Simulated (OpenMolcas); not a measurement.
**Fe³⁺ among point charges: CASSCF and CASPT2 levels and susceptibility**

How does a field of 3 point charges split the states of Fe³⁺, and what χT follows?

Method: state-averaged CASSCF and CASPT2, spin-orbit coupling by RASSI with atomic mean-field integrals. Code: OpenMolcas 26.06.

**1. What is computed**

- Species: Fe³⁺ (iron, Z = 26, 23 electrons)
- Basis: ANO-RCC-VDZP [5s4p2d1f], 34 functions
- Scalar Hamiltonian: DKH2, point nucleus
- Inactive shells: 1s 2s 2p 3s 3p
- Active space: 5 electrons in 5 orbitals (3d)
- Some configurations of this space: 3d5
- Orbitals: optimised for each spin and parity, averaged over all roots

Outer shells as boxes (Hund's rule):

3d5
```
3d [↑ ][↑ ][↑ ][↑ ][↑ ]
```

The ion sits among 3 point charges of -2 e arranged as a planar triangle (D3h), 1.94 Å from the ion.

Each step is its own input file, run in one work folder so that later steps find the files of earlier ones. Labels, J, g values, rates, χT and fits are worked out afterwards by a script from the matrices that RASSI stores.

**2. One- and two-electron integrals**

Contents of a.inp:

```
&GATEWAY
Coord
1

Fe 0.0 0.0 0.0
Basis=ANO-RCC-VDZP
Group=NoSym
NoMove
AngMom=0.0 0.0 0.0
AMFI
XField
3 Angstrom 0
1.940000 0.000000 0.000000 -2.000000
-0.970000 1.680089 0.000000 -2.000000
-0.970000 -1.680089 0.000000 -2.000000
&SEWARD
```

Launch:

```sh
OMP_NUM_THREADS=1 MOLCAS_MEM=1689 MOLCAS_PROJECT=a pymolcas a.inp > a.log
```

What it wrote:

```text
Basis set label: FE.ANO-RCC...5S4P2D1F.

      Electronic valence basis set:
      ------------------
      Associated Effective Charge  26.000000 au
      Associated Actual Charge     26.000000 au
      Nuclear Model: Point charge

      Shell  nPrim  nBasis  Cartesian Spherical Contaminant
         s      21       5        X
         p      15       4        X
         d      10       2                 X
         f       6       1                 X
                  Relativistic Douglas-Kroll-Hess integrals:
                    - DKH order of Hamiltonian: 2
                    - DKH order of Properties : 0
                  Atomic mean-field integrals
```

**3. CASSCF: sextets, 1 root**

Contents of a.inp:

```
&RASSCF
FileOrb=start.orb
Symmetry=1
Spin=6
nActEl=5 0 0
Inactive=9
Ras2=5
CIRoot=1 1 1
SDav=1
CIMx=300
Iter=120 100
PrWF=0.3
OrbListing=Nothing
MaxOrb=0
>>> COPY $Project.JobIph JOB001
```

start.orb holds the contracted functions of the basis, ordered by shell, or the orbitals of the step before.

What it wrote (excerpt; [...] marks lines left out):

```text
[...]
      Number of active orbitals                  5
[...]
      Spin quantum number                      2.5
[...]
      Active orbitals                            5
[...]
      Number of CSFs                             1
      Number of root(s) required                 1
[...]
      Convergence after 10 iterations
[...]
      Natural orbitals and occupation numbers for root  1
      sym 1:   1.000000   1.000000   1.000000   1.000000   1.000000
::    RASSCF root number  1 Total energy:  -1274.39543810
```

**4. Reference wave functions, quartets, 24 roots**

Contents of a.inp:

```
&RASSCF
FileOrb=start.orb
Symmetry=1
Spin=4
nActEl=5 0 0
Inactive=9
Ras2=5
CIRoot=24 24 1
SDav=24
CIMx=300
Iter=120 100
PrWF=0.3
OrbListing=Nothing
MaxOrb=0
>>> COPY $Project.JobIph JOB002
```

What it wrote (excerpt; [...] marks lines left out):

```text
[...]
      Number of active orbitals                  5
[...]
      Spin quantum number                      1.5
[...]
      Active orbitals                            5
[...]
      Number of CSFs                            24
      Number of root(s) required                24
[...]
      Convergence after  8 iterations
[...]
      Natural orbitals and occupation numbers for root  1
      sym 1:   0.743706   1.256294   1.000000   1.256293   0.743707
      Natural orbitals and occupation numbers for root  2
      sym 1:   0.743617   1.256383   1.000000   1.256383   0.743617
      Natural orbitals and occupation numbers for root  3
      sym 1:   0.599603   1.000000   1.400398   1.000000   0.999999
::    RASSCF root number  1 Total energy:  -1274.23472891
::    RASSCF root number  2 Total energy:  -1274.23467835
::    RASSCF root number  3 Total energy:  -1274.23428498
[...]
::    RASSCF root number 21 Total energy:  -1274.10113105
::    RASSCF root number 22 Total energy:  -1274.10112711
::    RASSCF root number 23 Total energy:  -1274.09478923
::    RASSCF root number 24 Total energy:  -1274.09478923
```

**5. Reference wave functions, doublets, 75 roots**

Contents of a.inp:

```
&RASSCF
FileOrb=start.orb
Symmetry=1
Spin=2
nActEl=5 0 0
Inactive=9
Ras2=5
CIRoot=75 75 1
SDav=75
CIMx=300
Iter=120 100
PrWF=0.3
OrbListing=Nothing
MaxOrb=0
>>> COPY $Project.JobIph JOB003
```

What it wrote (excerpt; [...] marks lines left out):

```text
[...]
      Number of active orbitals                  5
[...]
      Spin quantum number                      0.5
[...]
      Active orbitals                            5
[...]
      Number of CSFs                            75
      Number of root(s) required                75
[...]
      Convergence after  7 iterations
[...]
      Natural orbitals and occupation numbers for root  1
      sym 1:   0.839731   1.110960   1.110959   1.098619   0.839731
      Natural orbitals and occupation numbers for root  2
      sym 1:   0.839761   1.167810   1.123013   1.052038   0.817379
      Natural orbitals and occupation numbers for root  3
      sym 1:   0.839892   1.052025   1.167809   1.123014   0.817260
::    RASSCF root number  1 Total energy:  -1274.15982435
::    RASSCF root number  2 Total energy:  -1274.15975116
::    RASSCF root number  3 Total energy:  -1274.15975116
[...]
::    RASSCF root number 27 Total energy:  -1274.12030009
::    RASSCF root number 28 Total energy:  -1274.11707162
::    RASSCF root number 29 Total energy:  -1274.11704487
::    RASSCF root number 30 Total energy:  -1274.11107668
```

**6. State interaction with spin-orbit coupling**

Contents of a.inp:

```
&RASSI
NrOfJobIphs=3 1 24 75
1
1 2 3 4 5 6 7 8 9 10 11 12 13 14 15 16 17 18 19 20 21 22 23 24
1 2 3 4 5 6 7 8 9 10 11 12 13 14 15 16 17 18 19 20 21 22 23 24 25 26 27
28 29 30 31 32 33 34 35 36 37 38 39 40 41 42 43 44 45 46 47 48 49 50 51
52 53 54 55 56 57 58 59 60 61 62 63 64 65 66 67 68 69 70 71 72 73 74 75
IphNames
JOB001
JOB002
JOB003
EJob
SpinOrbit
DIPRint=1.0
SOCoupling=1000.0
Subsets=2
Property=9
'ANGMOM' 1 'ANGMOM' 2 'ANGMOM' 3 'MLTPL  1' 1 'MLTPL  1' 2 'MLTPL  1' 3
'AMFI' 1 'AMFI' 2 'AMFI' 3
SOProperty=3
'ANGMOM' 1 'ANGMOM' 2 'ANGMOM' 3
```

What it wrote:

```text
SPIN-FREE ENERGIES:
  (Shifted by EMIN (a.u.) =      -1274.3954380982)

 SF State       Relative EMIN(au)   Rel lowest level(eV)    D:o, cm**(-1)      L_eff

     1             0.0000000000        0.0000000000              0.0000         0.0
     2             0.1607091899        4.3731198392          35271.5902         3.9
     3             0.1607597489        4.3744956207          35282.6866         3.9
     4             0.1611531222        4.3851998517          35369.0221         3.9
     5             0.1611531233        4.3851998829          35369.0223         3.9
     6             0.1653625396        4.4997439360          36292.8824         3.9
     7             0.1653625402        4.4997439529          36292.8826         3.9
     8             0.1678226683        4.5666874469          36832.8183         4.0
     9             0.1715919374        4.6692544847          37660.0772         4.0
    10             0.1715919374        4.6692544847          37660.0772         4.0
    11             0.1787464524        4.8639387560          39230.3117         1.7
    12             0.1787464531        4.8639387752          39230.3119         1.7
    13             0.1974861045        5.3738706677          43343.1900         1.0
    14             0.1989619026        5.4140291786          43667.0902         2.3
    15             0.1989619034        5.4140292012          43667.0904         2.3
    16             0.2125695908        5.7843132386          46653.6326         2.0
    17             0.2215069432        6.0275109889          48615.1547         1.8
    18             0.2215069452        6.0275110409          48615.1551         1.8
    26             0.2356137529        6.4113768340          51711.2416         5.9
    27             0.2356869334        6.4133681775          51727.3028         5.9
    28             0.2356869334        6.4133681775          51727.3028         5.9
    29             0.2357162713        6.4141665031          51733.7418         5.9
    30             0.2357162723        6.4141665303          51733.7420         5.9
    31             0.2358824668        6.4186889130          51770.2174         5.9
    32             0.2359102203        6.4194441241          51776.3086         5.9
    33             0.2370949779        6.4516830216          52036.3329         5.9
    34             0.2370949779        6.4516830216          52036.3329         5.9
    35             0.2400342448        6.5316645462          52681.4274         6.0
    36             0.2400342448        6.5316645462          52681.4274         6.0
    37             0.2415133579        6.5719132662          53006.0552         6.0
    38             0.2415133626        6.5719133938          53006.0562         6.0
    39             0.2625224272        7.1435991645          57617.0129         2.4
    40             0.2625224294        7.1435992245          57617.0134         2.4
    41             0.2668570469        7.2615501764          58568.3520         3.4
    42             0.2669283534        7.2634905237          58584.0020         3.4
    43             0.2671350270        7.2691143994          58629.3616         2.8
    44             0.2671350270        7.2691143994          58629.3616         2.8
    45             0.2681081022        7.2955931259          58842.9269         3.3
    46             0.2702336447        7.3534320825          59309.4296         2.0
    47             0.2723729740        7.4116461990          59778.9581         3.0
Eigenvalues of complex Hamiltonian:
   -----------------------------------
  (Shifted by EMIN (a.u.) =      -1274.3954380982)

 SO State       Relative EMIN(au)   Rel lowest level(eV)    D:o, cm**(-1)     J-value

     1            -0.0001323289        0.0000000000              0.0000         2.5
     2            -0.0001323289        0.0000000000              0.0000         2.5
     3            -0.0001314994        0.0000225719              0.1821         2.1
     4            -0.0001314994        0.0000225719              0.1821         2.1
     5            -0.0001298460        0.0000675628              0.5449         1.2
     6            -0.0001298460        0.0000675628              0.5449         1.2
     7             0.1597696020        4.3511532029          35094.4173         3.7
     8             0.1597696020        4.3511532029          35094.4173         3.7
     9             0.1600182258        4.3579186005          35148.9839         3.6
    10             0.1600182258        4.3579186005          35148.9839         3.6
    11             0.1601668153        4.3619619283          35181.5956         4.0
    12             0.1601668153        4.3619619283          35181.5956         4.0
    13             0.1606480023        4.3750556931          35287.2039         3.8
    14             0.1606480023        4.3750556931          35287.2039         3.8
    15             0.1608136979        4.3795645014          35323.5699         3.2
    16             0.1608136979        4.3795645014          35323.5699         3.2
    17             0.1612119646        4.3904018887          35410.9793         3.1
    18             0.1612119646        4.3904018887          35410.9793         3.1
    19             0.1614811030        4.3977255179          35470.0484         3.2
    20             0.1614811030        4.3977255179          35470.0484         3.2
    21             0.1620752737        4.4138937262          35600.4538         3.1
    22             0.1620752737        4.4138937262          35600.4538         3.1
    23             0.1644099913        4.4774246298          36112.8651         3.7
    24             0.1644099913        4.4774246298          36112.8651         3.7
    25             0.1649678785        4.4926055125          36235.3072         4.0
    26             0.1649678785        4.4926055125          36235.3072         4.0
    27             0.1654524279        4.5057907731          36341.6535         4.0
    28             0.1654524279        4.5057907731          36341.6535         4.0
    29             0.1659206802        4.5185325690          36444.4230         3.9
    30             0.1659206802        4.5185325690          36444.4230         3.9
    31             0.1676796111        4.5663955160          36830.4637         4.6
    32             0.1676796111        4.5663955160          36830.4637         4.6
    33             0.1677154621        4.5673710723          36838.3321         4.3
    34             0.1677154621        4.5673710723          36838.3321         4.3
    35             0.1713848428        4.6672200061          37643.6680         1.8
    36             0.1713848428        4.6672200061          37643.6680         1.8
    37             0.1714752637        4.6696804863          37663.5131         1.9
    38             0.1714752637        4.6696804863          37663.5131         1.9
    39             0.1714979925        4.6702989682          37668.5015         2.2
    40             0.1714979925        4.6702989682          37668.5015         2.2
    41             0.1715318648        4.6712206782          37675.9356         2.2
Weights of the five most important spin-orbit-free states for each spin-orbit state.

 SO State  Total energy (au)           Spin-free states, spin, and weights
 -------------------------------------------------------------------------------------------------------
    1        -0.000132       1 2.5  0.9993   13 1.5  0.0004   12 1.5  0.0001   11 1.5  0.0001   17 1.5  0.0000
    2        -0.000132       1 2.5  0.9993   13 1.5  0.0004   11 1.5  0.0001   12 1.5  0.0001   18 1.5  0.0000
    3        -0.000131       1 2.5  0.9993   13 1.5  0.0003   12 1.5  0.0001   11 1.5  0.0001   17 1.5  0.0001
    4        -0.000131       1 2.5  0.9993   13 1.5  0.0003   11 1.5  0.0001   12 1.5  0.0001   18 1.5  0.0001
    5        -0.000130       1 2.5  0.9993   12 1.5  0.0002   11 1.5  0.0002   17 1.5  0.0001   18 1.5  0.0001
    6        -0.000130       1 2.5  0.9993   12 1.5  0.0002   11 1.5  0.0002   17 1.5  0.0001   18 1.5  0.0001
    7         0.159770       2 1.5  0.4367    3 1.5  0.4067    4 1.5  0.0768    5 1.5  0.0768   14 1.5  0.0004
    8         0.159770       2 1.5  0.4367    3 1.5  0.4067    4 1.5  0.0768    5 1.5  0.0768   14 1.5  0.0004
    9         0.160018       4 1.5  0.4971    5 1.5  0.4971   11 1.5  0.0013   12 1.5  0.0013    6 1.5  0.0005
   10         0.160018       4 1.5  0.4971    5 1.5  0.4971   11 1.5  0.0013   12 1.5  0.0013    6 1.5  0.0005
   11         0.160167       2 1.5  0.4728    3 1.5  0.3864    4 1.5  0.0686    5 1.5  0.0686   10 1.5  0.0007
   12         0.160167       2 1.5  0.4728    3 1.5  0.3864    4 1.5  0.0686    5 1.5  0.0686   10 1.5  0.0007
```

These steps: 23 s of run time, 1 thread of Arm Neoverse V2, shared host.

States without spin-orbit coupling:

```csv
state,degeneracy,E (cm-1),free-ion L (%)
6A1,1,0,S (100)
4A2,1,35272,G (93)
4A1,1,35283,G (93)
4E,2,35369,G (90)
4E,2,36293,G (92)
4A1,1,36833,G (100)
4E,2,37660,G (100)
4E,2,39230,P (60)
4A2,1,43343,P (100)
4E,2,43667,D (86)
4A1,1,46654,D (100)
4E,2,48615,D (56)
2A1,1,51711,I (97)
2E,2,51727,I (96)
2E,2,51734,I (95)
2A1,1,51770,I (93)
2A2,1,51776,I (93)
2E,2,52036,I (92)
2E,2,52681,I (98)
doublet,2,53006,I (100)
2E,2,57617,D (62)
2A1,1,58568,F (80)
2A2,1,58584,F (79)
2E,2,58629,F (46)
```

With spin-orbit coupling:

| E (cm-1) | Degeneracy | Label | 2S+1 | g |
| --- | --- | --- | --- | --- |
| 0.0 | 2 | E1/2 | 6 | 2.00 6.01 6.01 |
| 0.2 | 2 | E3/2 | 6 | 0.00 0.00 6.01 |
| 0.5 | 2 | E1/2 | 6 | 0.00 0.00 10.01 |
| 35094 | 2 | E3/2 | 4 | 0.00 0.00 0.30 |
| 35149 | 2 | E1/2 | 4 | 0.01 0.01 2.00 |
| 35182 | 2 | E1/2 | 4 | 0.51 0.51 4.24 |
| 35287 | 2 | E1/2 | 4 | 0.56 0.56 8.14 |
| 35324 | 2 | E3/2 | 4 | 0.00 0.00 1.68 |
| 35411 | 2 | E3/2 | 4 | 0.00 0.00 11.98 |
| 35470 | 2 | E1/2 | 4 | 0.07 0.07 5.72 |
| 35600 | 2 | E1/2 | 4 | 0.02 0.02 9.83 |
| 36113 | 2 | E1/2 | 4 | 0.56 0.56 3.97 |
| 36235 | 2 | E1/2 | 4 | 0.04 1.13 1.13 |
| 36342 | 2 | E3/2 | 4 | 0.00 0.00 4.01 |
| 36444 | 2 | E1/2 | 4 | 0.00 0.00 8.00 |
| 36830 | 2 | E1/2 | 4 | 2.00 4.59 4.59 |
| 36838 | 2 | E3/2 | 4 | 0.00 0.00 6.00 |
| 37644 | 2 | E1/2 | 4 | 0.01 0.01 1.99 |
| 37664 | 2 | E1/2 | 4 | 0.00 0.00 13.99 |
| 37669 | 2 | E1/2 | 4 | 0.01 0.01 5.99 |
| 37676 | 2 | E3/2 | 4 | 0.00 0.00 10.00 |
| 38757 | 2 | E1/2 | 4 | 0.60 0.60 3.97 |
| 39016 | 2 | E1/2 | 4 | 0.01 0.37 0.37 |
| 39312 | 2 | E3/2 | 4 | 0.00 0.00 3.97 |

The table of states holds 24 of 66 computed; the rest, higher up, is left out. Labels of spin-orbit levels are those of the rotation subgroup (D3 for D3h). Principal g values are given for doublets only; a zero marks a field direction without first-order Zeeman splitting.

Powder χT (cm³ K/mol): 4.38 at 2 K, 4.38 at 5 K, 4.39 at 10 K, 4.39 at 20 K, 4.39 at 50 K, 4.39 at 100 K, 4.39 at 150 K, 4.39 at 200 K, 4.39 at 250 K, 4.39 at 300 K.

(Continued in part 2 of 2.)
